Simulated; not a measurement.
TiTeS under changes of volume

One of the cells (24.461 Å³/atom); the others are scaled copies at fixed shape and fractional positions:

```
Te Ti S
1.0
     3.60350    0.00000    0.00000
    -1.80175    3.12072    0.00000
     0.00000    0.00000    6.52559
Te Ti S
1 1 1
Direct
  0.00000 0.00000 0.74701
  0.33333 0.66667 0.03327
  0.66667 0.33333 0.21972
```

The cell comes from a database or a generator and needn't be the stable form of this composition.

```yaml
Program: an electronic-structure code
Functional: r2SCAN
Potentials_or_basis: all-electron LAPW, scalar-relativistic
Cutoff: 231 eV (chosen from the basis error)
Basis_error_allowed: 0.002 eV/atom
k_mesh: 9 × 9 × 4
Occupations: fermi-dirac, width 0.05 eV
Spin: no spin polarisation
```

| volume (Å³/atom) | energy over the lowest point (meV/atom) | pressure (GPa) | largest force (eV/Å) |
| --- | --- | --- | --- |
| 22.994 | ? | ? | ? |
| 23.483 | 9.83 | 3.4 | 0.412 |
| 23.972 | 2.33 | 1.6 | 0.187 |
| 24.461 | 0.00 | 0.0 | 0.045 |
| 24.950 | 2.37 | -1.5 | 0.236 |
| 25.440 | 8.95 | -2.8 | 0.414 |
| 25.929 | 19.35 | -4.0 | 0.579 |

Q: What does the run at 22.994 Å³/atom give?

A: Energy over the lowest point 23.11 meV/atom; pressure 5.4 GPa; largest force 0.654 eV/Å.

Worked out: A Birch-Murnaghan fit of order 3 (a polynomial in V^(-2/3)) to the other rows has its minimum at 24.45 Å³/atom with B0 = V·E''(V) = 77 GPa and B' = 4.1 at fixed shape and positions, which overstates the stiffness. It gives 23.08 meV/atom at 22.994 Å³/atom, against the run's 23.11, and -dE/dV = 5.3 GPa, against 5.4.

Energies are extrapolated to zero smearing.

Cost: 7 timed runs behind this (r2SCAN single point; inputs of 3 atoms) took 15 to 17 s of wall time each (median 16 s), on 2 threads of Arm Neoverse V2. Launch command: `dft run input.yaml --threads 2 --pin off --max-ram 8192MiB --backend cpu --events-out ev --progress --plain --runs-dir out`. The hosts were shared with other jobs. The program was a development build.
